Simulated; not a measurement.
**SrTl3: energies, forces and stress near the listed structure**

A set of self-consistent runs on SrTl3 under moves of single atoms, further strains and shifts, swapped elements, distortions that keep the symmetry, to map its energy surface near the listed cell.

Computed with an electronic-structure code (DFT PBEsol, scalar-relativistic, plane waves, PAW, unless a step's input says otherwise).

### Step 1. The system as given

Symmetry: Pm-3m, No. 221, cubic system. Conventional cell: a = 4.944 Å, b = 4.944 Å, c = 4.944 Å, α = 90.00°, β = 90.00°, γ = 90.00°. Around Sr (site symmetry m-3m) lie 12 Tl at 3.50 Å. Tl (site symmetry 4/mmm) is surrounded by 4 Sr at 3.50 Å and 8 Tl at 3.50 Å.

Coordinates:

```cif
data_structure
_symmetry_space_group_name_H-M 'P 1'
_symmetry_Int_Tables_number 1
_cell_length_a 4.9442
_cell_length_b 4.9442
_cell_length_c 4.9442
_cell_angle_alpha 90.000
_cell_angle_beta 90.000
_cell_angle_gamma 90.000
_cell_volume 120.86
loop_
_atom_site_label
_atom_site_type_symbol
_atom_site_fract_x
_atom_site_fract_y
_atom_site_fract_z
_atom_site_occupancy
Sr1 Sr 0.00000 0.00000 0.00000 1
Tl1 Tl 0.00000 0.50000 0.50000 1
Tl2 Tl 0.50000 0.00000 0.50000 1
Tl3 Tl 0.50000 0.50000 0.00000 1
```

The structure comes from the Materials Project (structure only).

### Step 2. A distortion of lower symmetry

The change: strain xx, yy, zz, yz, xz, xy = +4.7, -4.3, +4.7, +0.0, +0.0, +0.0 %; atoms moved by 0.03 Å root mean square, at most 0.05 Å.

input.yaml reads:

```yaml
crystal:
  lattice:
    - [5.1780968396, 0.0, 0.0]
    - [0.0, 4.7331199793, 0.0]
    - [0.0, 0.0, 5.1780968396]
  atoms:
    - { symbol: Sr, position: [0.0, -0.0076032347, 0.0] }
    - { symbol: Tl, position: [0.0, 0.4991141156, 0.5] }
    - { symbol: Tl, position: [0.5, 0.0093750035, 0.5] }
    - { symbol: Tl, position: [0.5, 0.4991141156, 0.0] }
basis:
  ecutwfc: 420
kpoints:
  mp_grid: { grid: [8, 8, 8] }
hamiltonian:
  xc: pbesol
scf:
  occupations: { method: gaussian, width: 0.1 }
output:
  forces: true
  stress: true
  eigenvalues: true
  populations: true
```

Command:

```
dft run input.yaml --threads 1 --pin off --max-ram 1331MiB --backend cpu --events-out ev --progress --plain --runs-dir out
```

Standard output (excerpt; [...] marks lines left out):

```text
Warning: RAYON_NUM_THREADS=1 ignored (pool sized by the plan → 1); use --threads N
[...]
Pseudopotentials: kind: paw
Pseudopotential: Sr, paw, valence charge 10, recommended cutoff 420 eV (normal), Sr.paw
Pseudopotential: Tl, paw, valence charge 13, recommended cutoff 420 eV (normal), Tl.paw
Functional definition: PBEsol
[...]
Crystal: 4 atoms, lattice volume = 126.908 Å³
Basis set: ecut = 420 eV, 2463 PW (Γ), exchange–correlation on 72×64×72 points (8 copies of the dense FFT grid, shifted against one another)
Bands: 30, of which v1, the nominal top of the filled ones, is band 25 counted from 1 (24 counted from 0)
Symmetry: 8 space group operations
Space group: P4mm (ITA 99), of the structure as read, at distance tolerance 5.0e-5 Å
k-points: 75 of 512 (time reversal used)
[...]
SCF iter   1: F=—  HF=-37380.310759 eV  |F-HF|=—  |Δ(HF+E_count)|=         —  Δρ=2.36e-3  dr2=8.58e-3  ethr=1.77e-3  ⟨swp⟩=8.5  Hψ=11828  notcnv=0
[...]
SCF iter   7: F=-37380.307479 eV  HF=-37380.307479 eV  |F-HF|=1.16e-8  |Δ(HF+E_count)|=  4.95e-10  Δρ=2.74e-6  dr2=1.75e-8  ethr=2.04e-10  ⟨swp⟩=8.7  Hψ=10818  notcnv=0
[...]
SCF converged after 7 iterations
Free energy (F): -37380.307479 eV
[...]
E sigma→0 (E₀):  -37380.300851 eV
Entropy (-TS):   -0.013256 eV (-3.314 meV/atom)
Fermi energy:    9.042529 eV
[...]
--- Forces (eV/Å), atoms counted from 1 ---
  atom   1  Sr     0.00000000     0.06279741     0.00000000
  atom   2  Tl    -0.00000000    -0.00849664     0.00000000
  atom   3  Tl    -0.00000000    -0.04580318     0.00000000
  atom   4  Tl    -0.00000000    -0.00849664     0.00000000
[...]
--- Stress (GPa, compression-positive) ---
       -2.570722      -0.000000       0.000000
       -0.000000      -2.045575       0.000000
        0.000000       0.000000      -2.570722
  P = ⅓ Tr σ = -2.3957 GPa (-23.957 kbar)
--- Band table (eV; the first three rows and the last of 75) ---
[...]
--- Löwdin populations: 4 sites ---
  site symbol       q [e]
     0     Sr      8.2659
     1     Tl     13.5400
     2     Tl     13.3951
     3     Tl     13.5400
  spilling = 0.005285 (of n_electrons = 49.000000)
```

It took 35 s on 1 thread of an Arm CPU, shared host; peak memory 0.45 GiB.

Site by site:

| atom | Löwdin electrons |
| --- | --- |
| Sr1 | 8.27 |
| Tl2 | 13.54 |
| Tl3 | 13.40 |
| Tl4 | 13.54 |

The Löwdin counts miss 0.26 of the 49 electrons, which the atomic orbitals do not span, so they are no charges.

Sizes of the forces (eV/Å): Sr1 0.06, Tl2 0.01, Tl3 0.05, Tl4 0.01.

### Step 3. A change within a subgroup

The change: strain xx, yy, zz, yz, xz, xy = +3.2, +7.5, -0.3, +0.0, +0.0, -1.0 %; atoms moved by 0.03 Å root mean square, at most 0.05 Å.

input.yaml reads:

```yaml
crystal:
  lattice:
    - [5.1045767739, -0.0491452221, 0.0]
    - [-0.0491452221, 5.3148036195, 0.0]
    - [0.0, 0.0, 4.9317279846]
  atoms:
    - { symbol: Sr, position: [0.0, 0.0, 0.0001721625] }
    - { symbol: Tl, position: [0.0, 0.5, 0.5093853367] }
    - { symbol: Tl, position: [0.5, 0.0, 0.4926248713] }
    - { symbol: Tl, position: [0.5, 0.5, -0.0021823706] }
basis:
  ecutwfc: 420
kpoints:
  mp_grid: { grid: [8, 8, 8] }
hamiltonian:
  xc: pbesol
scf:
  occupations: { method: gaussian, width: 0.1 }
output:
  forces: true
  stress: true
  eigenvalues: true
  populations: true
```

Command:

```
dft run input.yaml --threads 1 --pin off --max-ram 1331MiB --backend cpu --events-out ev --progress --plain --runs-dir out
```

Standard output (excerpt; [...] marks lines left out):

```text
Warning: RAYON_NUM_THREADS=1 ignored (pool sized by the plan → 1); use --threads N
[...]
[... 4 set-up lines as earlier in the session ...]
[...]
Crystal: 4 atoms, lattice volume = 133.785 Å³
Basis set: ecut = 420 eV, 2625 PW (Γ), exchange–correlation on 72×72×72 points (8 copies of the dense FFT grid, shifted against one another)
Bands: 30, of which v1, the nominal top of the filled ones, is band 25 counted from 1 (24 counted from 0)
Symmetry: 2 space group operations
Space group: P2 (ITA 3), of the structure as read, at distance tolerance 5.1e-5 Å
k-points: 170 of 512 (time reversal used)
[...]
SCF converged after 7 iterations
Free energy (F): -37380.180335 eV
[...]
E sigma→0 (E₀):  -37380.172140 eV
Entropy (-TS):   -0.016389 eV (-4.097 meV/atom)
Fermi energy:    8.404523 eV
[...]
--- Forces (eV/Å), atoms counted from 1 ---
  atom   1  Sr     0.00000000     0.00000000    -0.00443711
  atom   2  Tl     0.00000000     0.00000000    -0.05524542
  atom   3  Tl     0.00000000     0.00000000     0.04429522
  atom   4  Tl     0.00000000     0.00000000     0.01538502
[...]
--- Stress (GPa, compression-positive) ---
       -3.212004       0.209011       0.000000
        0.209011      -3.817501       0.000000
        0.000000       0.000000      -3.208862
  P = ⅓ Tr σ = -3.4128 GPa (-34.128 kbar)
--- Band table (eV; the first three rows and the last of 170) ---
[...]
--- Löwdin populations: 4 sites ---
  site symbol       q [e]
     0     Sr      8.2859
     1     Tl     13.4838
     2     Tl     13.5557
     3     Tl     13.4272
  spilling = 0.005049 (of n_electrons = 49.000000)
```

Run time: 86 s. Hardware: 1 thread of an Arm CPU, shared host; peak memory 0.68 GiB.

Site by site:

| atom | Löwdin electrons |
| --- | --- |
| Sr1 | 8.29 |
| Tl2 | 13.48 |
| Tl3 | 13.56 |
| Tl4 | 13.43 |

The Löwdin counts miss 0.25 of the 49 electrons, which the atomic orbitals do not span, so they are no charges.

Sizes of the forces (eV/Å): Sr1 0.00, Tl2 0.06, Tl3 0.04, Tl4 0.02.

### Step 4. A change within the space group

Against the listed cell: strain xx, yy, zz, yz, xz, xy = -1.0, -1.0, -1.0, +0.0, +0.0, +0.0 %.

input.yaml reads:

```yaml
crystal:
  lattice:
    - [4.8928666721, 0.0, 0.0]
    - [0.0, 4.8928666721, 0.0]
    - [0.0, 0.0, 4.8928666721]
  atoms:
    - { symbol: Sr, position: [0.0, 0.0, 0.0] }
    - { symbol: Tl, position: [0.0, 0.5, 0.5] }
    - { symbol: Tl, position: [0.5, 0.0, 0.5] }
    - { symbol: Tl, position: [0.5, 0.5, 0.0] }
basis:
  ecutwfc: 420
kpoints:
  mp_grid: { grid: [8, 8, 8] }
hamiltonian:
  xc: pbesol
scf:
  occupations: { method: gaussian, width: 0.1 }
output:
  forces: true
  stress: true
  eigenvalues: true
```

Command:

```
dft run input.yaml --threads 1 --pin off --max-ram 1331MiB --backend cpu --events-out ev --progress --plain --runs-dir out
```

Standard output (excerpt; [...] marks lines left out):

```text
Warning: RAYON_NUM_THREADS=1 ignored (pool sized by the plan → 1); use --threads N
[...]
[... 4 set-up lines as earlier in the session ...]
[...]
Crystal: 4 atoms, lattice volume = 117.136 Å³
Basis set: ecut = 420 eV, 2301 PW (Γ), exchange–correlation on 72×72×72 points (8 copies of the dense FFT grid, shifted against one another)
Bands: 30, of which v1, the nominal top of the filled ones, is band 25 counted from 1 (24 counted from 0)
Symmetry: 48 space group operations
Space group: Pm-3m (ITA 221), of the structure as read, at distance tolerance 4.9e-5 Å
k-points: 35 of 512
[...]
SCF iter   1: F=—  HF=-37380.420105 eV  |F-HF|=—  |Δ(HF+E_count)|=         —  Δρ=2.61e-3  dr2=9.26e-3  ethr=1.77e-3  ⟨swp⟩=8.3  Hψ=5629  notcnv=0
[...]
SCF iter   7: F=-37380.417669 eV  HF=-37380.417669 eV  |F-HF|=5.66e-9  |Δ(HF+E_count)|=   1.73e-9  Δρ=2.10e-6  dr2=1.01e-8  ethr=2.04e-10  ⟨swp⟩=7.5  Hψ=4778  notcnv=0
[...]
SCF converged after 7 iterations
Free energy (F): -37380.417669 eV
[...]
E sigma→0 (E₀):  -37380.409510 eV
Entropy (-TS):   -0.016320 eV (-4.080 meV/atom)
Fermi energy:    9.999133 eV
[...]
--- Forces (eV/Å), atoms counted from 1 ---
  atom   1  Sr    -0.00000000    -0.00000000    -0.00000000
  atom   2  Tl     0.00000000     0.00000000     0.00000000
  atom   3  Tl    -0.00000000    -0.00000000     0.00000000
  atom   4  Tl     0.00000000     0.00000000    -0.00000000
[...]
--- Stress (GPa, compression-positive) ---
       -0.394303       0.000000       0.000000
        0.000000      -0.394303       0.000000
        0.000000       0.000000      -0.394303
  P = ⅓ Tr σ = -0.3943 GPa (-3.943 kbar)
--- Band table (eV; the first three rows and the last of 35) ---
[...]
```

Wall time 8.1 s (1 thread of an Arm CPU, shared host); peak memory 0.39 GiB.

### Step 5. A single atom displaced

The change: atom 1 (Sr) moved by 0.04 Å.

input.yaml reads:

```yaml
crystal:
  lattice:
    - [4.9441873367, 0.0, 0.0]
    - [0.0, 4.9441873367, 0.0]
    - [0.0, 0.0, 4.9441873367]
  atoms:
    - { symbol: Sr, position: [0.001181185, -0.0087173072, 0.0023320314] }
    - { symbol: Tl, position: [0.0, 0.5, 0.5] }
    - { symbol: Tl, position: [0.5, 0.0, 0.5] }
    - { symbol: Tl, position: [0.5, 0.5, 0.0] }
basis:
  ecutwfc: 420
kpoints:
  mp_grid: { grid: [8, 8, 8] }
hamiltonian:
  xc: pbesol
scf:
  occupations: { method: gaussian, width: 0.1 }
output:
  forces: true
  stress: true
  eigenvalues: true
  write_density: true
  write_potential: true
  elf: true
  volumetric_format: npy
```

Command:

```
dft run input.yaml --threads 1 --pin off --max-ram 1331MiB --backend cpu --events-out ev --progress --plain --runs-dir out
```

Standard output:

```text
Warning: RAYON_NUM_THREADS=1 ignored (pool sized by the plan → 1); use --threads N
Engine: dft, aarch64-unknown-linux-gnu
[... 4 set-up lines as earlier in the session ...]
  exchange = pbesol_x
  correlation = pbesol_c
Crystal: 4 atoms, lattice volume = 120.861 Å³
Basis set: ecut = 420 eV, 2373 PW (Γ), exchange–correlation on 72×72×72 points (8 copies of the dense FFT grid, shifted against one another)
Bands: 30, of which v1, the nominal top of the filled ones, is band 25 counted from 1 (24 counted from 0)
Symmetry: 1 space group operations
Space group: P1 (ITA 1), of the structure as read, at distance tolerance 4.9e-5 Å
k-points: 260 of 512 (time reversal used)
Non-local potential: Sr, projectors of the file, l = 0: 3, l = 1: 2, l = 2: 2
Non-local potential: Tl, projectors of the file, l = 0: 2, l = 1: 2, l = 2: 2, l = 3: 1
PAW form: soft (Blöchl's): semilocal exchange-correlation on the pseudo side does not see the compensation charge
PAW frozen core: Sr, regenerated for the run's functional, and the local potential with it (the file was generated under x = pbe(κ = 0.804, μ = 0.2195149727645171), c = pbe(β = 0.06672455060314922))
PAW frozen core: Tl, regenerated for the run's functional, and the local potential with it (the file was generated under x = pbe(κ = 0.804, μ = 0.2195149727645171), c = pbe(β = 0.06672455060314922))
PAW one-centre angular grid: Sr, 110 points (default); XC on 64 Gauss nodes
PAW one-centre angular grid: Tl, 590 points (default); XC on 64 Gauss nodes
Initial density: superposition of atomic densities (neutral atoms: chi_scale 0, normalization atom), corrected by the library's trained network
Initial wavefunctions: pseudopotential atomic-orbital guess
Functional: x = pbesol(κ = 0.804, μ = 0.12345679012345678), c = pbesol(β = 0.046)
SCF iter   1: F=—  HF=-37380.396754 eV  |F-HF|=—  |Δ(HF+E_count)|=         —  Δρ=2.47e-3  dr2=8.83e-3  ethr=1.77e-3  ⟨swp⟩=8.7  Hψ=42160  notcnv=0
preconditioner: auto → Kerker (q_TF=auto, 2.347 Å⁻¹)  [metal: Δε(μ)=0.027 eV  Ē_g=12.764 eV  σ=0.100 eV  W_gap=0.15  n_scr=26 (ndim 8)  ℏωp=23.2 eV  f_vac=0.000  D(μ)=3.40/eV (n_scr^D=26)]
SCF iter   2: F=—  HF=-37380.394872 eV  |F-HF|=—  |Δ(HF+E_count)|=   1.88e-3  Δρ=1.17e-3  dr2=2.40e-3  ethr=1.80e-5  ⟨swp⟩=2.3  Hψ=15890  notcnv=0  defer=3
SCF iter   3: F=—  HF=-37380.394341 eV  |F-HF|=—  |Δ(HF+E_count)|=   5.32e-4  Δρ=3.84e-4  dr2=2.98e-4  ethr=4.89e-6  ⟨swp⟩=2.2  Hψ=12438  notcnv=0  defer=3
SCF iter   4: F=—  HF=-37380.394334 eV  |F-HF|=—  |Δ(HF+E_count)|=   6.18e-6  Δρ=8.65e-5  dr2=1.11e-5  ethr=6.09e-7  ⟨swp⟩=2.0  Hψ=13643  notcnv=0  defer=3
SCF iter   5: F=—  HF=-37380.394343 eV  |F-HF|=—  |Δ(HF+E_count)|=   8.39e-6  Δρ=2.98e-5  dr2=1.81e-6  ethr=2.26e-8  ⟨swp⟩=2.0  Hψ=9015  notcnv=0  defer=3
SCF iter   6: F=—  HF=-37380.394343 eV  |F-HF|=—  |Δ(HF+E_count)|=   1.44e-7  Δρ=8.39e-6  dr2=1.14e-7  ethr=3.70e-9  ⟨swp⟩=2.1  Hψ=9670  notcnv=0  defer=3
```

It took 1.9 min on 1 thread of an Arm CPU, shared host.

It was stopped at the time limit.

### Step 6. A distortion that keeps the symmetry

Against the listed cell: strain xx, yy, zz, yz, xz, xy = -0.2, -0.2, -0.2, +0.0, +0.0, +0.0 %.

input.yaml reads:

```yaml
crystal:
  lattice:
    - [4.9350405901, 0.0, 0.0]
    - [0.0, 4.9350405901, 0.0]
    - [0.0, 0.0, 4.9350405901]
  atoms:
    - { symbol: Sr, position: [0.0, 0.0, 0.0] }
    - { symbol: Tl, position: [0.0, 0.5, 0.5] }
    - { symbol: Tl, position: [0.5, 0.0, 0.5] }
    - { symbol: Tl, position: [0.5, 0.5, 0.0] }
basis:
  ecutwfc: 420
kpoints:
  mp_grid: { grid: [8, 8, 8] }
hamiltonian:
  xc: pbesol
scf:
  occupations: { method: gaussian, width: 0.1 }
output:
  forces: true
  stress: true
  eigenvalues: true
```

Command:

```
dft run input.yaml --threads 1 --pin off --max-ram 1331MiB --backend cpu --events-out ev --progress --plain --runs-dir out
```

Standard output (excerpt; [...] marks lines left out):

```text
Warning: RAYON_NUM_THREADS=1 ignored (pool sized by the plan → 1); use --threads N
[...]
[... 4 set-up lines as earlier in the session ...]
[...]
Crystal: 4 atoms, lattice volume = 120.191 Å³
Basis set: ecut = 420 eV, 2373 PW (Γ), exchange–correlation on 72×72×72 points (8 copies of the dense FFT grid, shifted against one another)
Bands: 30, of which v1, the nominal top of the filled ones, is band 25 counted from 1 (24 counted from 0)
[... 2 set-up lines as earlier in the session ...]
k-points: 35 of 512
[...]
SCF iter   1: F=—  HF=-37380.404929 eV  |F-HF|=—  |Δ(HF+E_count)|=         —  Δρ=2.50e-3  dr2=8.85e-3  ethr=1.77e-3  ⟨swp⟩=8.5  Hψ=5569  notcnv=0
[...]
SCF iter   7: F=-37380.402419 eV  HF=-37380.402419 eV  |F-HF|=6.51e-9  |Δ(HF+E_count)|=   5.24e-9  Δρ=2.23e-6  dr2=1.12e-8  ethr=2.04e-10  ⟨swp⟩=7.8  Hψ=4725  notcnv=0
[...]
SCF converged after 7 iterations
Free energy (F): -37380.402419 eV
[...]
E sigma→0 (E₀):  -37380.393955 eV
Entropy (-TS):   -0.016927 eV (-4.232 meV/atom)
Fermi energy:    9.666201 eV
[...]
--- Forces (eV/Å), atoms counted from 1 ---
  atom   1  Sr    -0.00000000     0.00000000     0.00000000
  atom   2  Tl     0.00000000     0.00000000     0.00000000
  atom   3  Tl    -0.00000000    -0.00000000     0.00000000
  atom   4  Tl     0.00000000     0.00000000    -0.00000000
[...]
--- Stress (GPa, compression-positive) ---
       -1.182815      -0.000000       0.000000
        0.000000      -1.182815       0.000000
        0.000000       0.000000      -1.182815
  P = ⅓ Tr σ = -1.1828 GPa (-11.828 kbar)
--- Band table (eV; the first three rows and the last of 35) ---
[...]
```

It took 8.3 s on 1 thread of an Arm CPU, shared host; peak memory 0.39 GiB.

### Step 7. Substitution of an element, cell strained: Tl → Al, first probe

What differs from the listed cell: Al takes all sites of Tl, and lengths are scaled by 0.931 as a first guess of the size; strain xx, yy, zz, yz, xz, xy = +2.3, +2.3, +2.3, +0.0, +0.0, +0.0 %.

input.yaml reads:

```yaml
crystal:
  lattice:
    - [4.7110759669, 0.0, 0.0]
    - [0.0, 4.7110759669, 0.0]
    - [0.0, 0.0, 4.7110759669]
  atoms:
    - { symbol: Sr, position: [0.0, 0.0, 0.0] }
    - { symbol: Al, position: [0.0, 0.5, 0.5] }
    - { symbol: Al, position: [0.5, 0.0, 0.5] }
    - { symbol: Al, position: [0.5, 0.5, 0.0] }
basis:
  ecutwfc: 420
kpoints:
  mp_grid: { grid: [4, 4, 4] }
hamiltonian:
  xc: pbesol
scf:
  occupations: { method: gaussian, width: 0.1 }
output:
  forces: true
  stress: true
  eigenvalues: true
```

Command:

```
dft run input.yaml --threads 1 --pin off --max-ram 1331MiB --backend cpu --events-out ev --progress --plain --runs-dir out
```

Standard output (excerpt; [...] marks lines left out):

```text
[...]
SCF converged after 6 iterations
Free energy (F): -5065.461137 eV
[...]
E sigma→0 (E₀):  -5065.452080 eV
Entropy (-TS):   -0.018114 eV (-4.529 meV/atom)
Fermi energy:    5.400933 eV
[...]
--- Forces (eV/Å), atoms counted from 1 ---
  atom   1  Sr    -0.00000000     0.00000000     0.00000000
  atom   2  Al     0.00000000     0.00000000    -0.00000000
  atom   3  Al     0.00000000    -0.00000000    -0.00000000
  atom   4  Al     0.00000000     0.00000000    -0.00000000
[...]
--- Stress (GPa, compression-positive) ---
       -6.649496       0.000000       0.000000
        0.000000      -6.649496      -0.000000
        0.000000      -0.000000      -6.649496
  P = ⅓ Tr σ = -6.6495 GPa (-66.495 kbar)
--- Band table (eV; the first three rows and the last of 10) ---
  k-point 0: bands = ["-28.9889", "-11.1122", "-11.1122", "-11.1122", "-1.9640", "3.3497", "3.3497", "4.7571", "4.7571", "4.7571", "7.9041", "8.7334", "8.7334", "8.7334"]
[...]
```

Wall time 1.3 s (1 thread of an Arm CPU, shared host); peak memory 0.29 GiB.

(Part 1 of 2 ends here.)
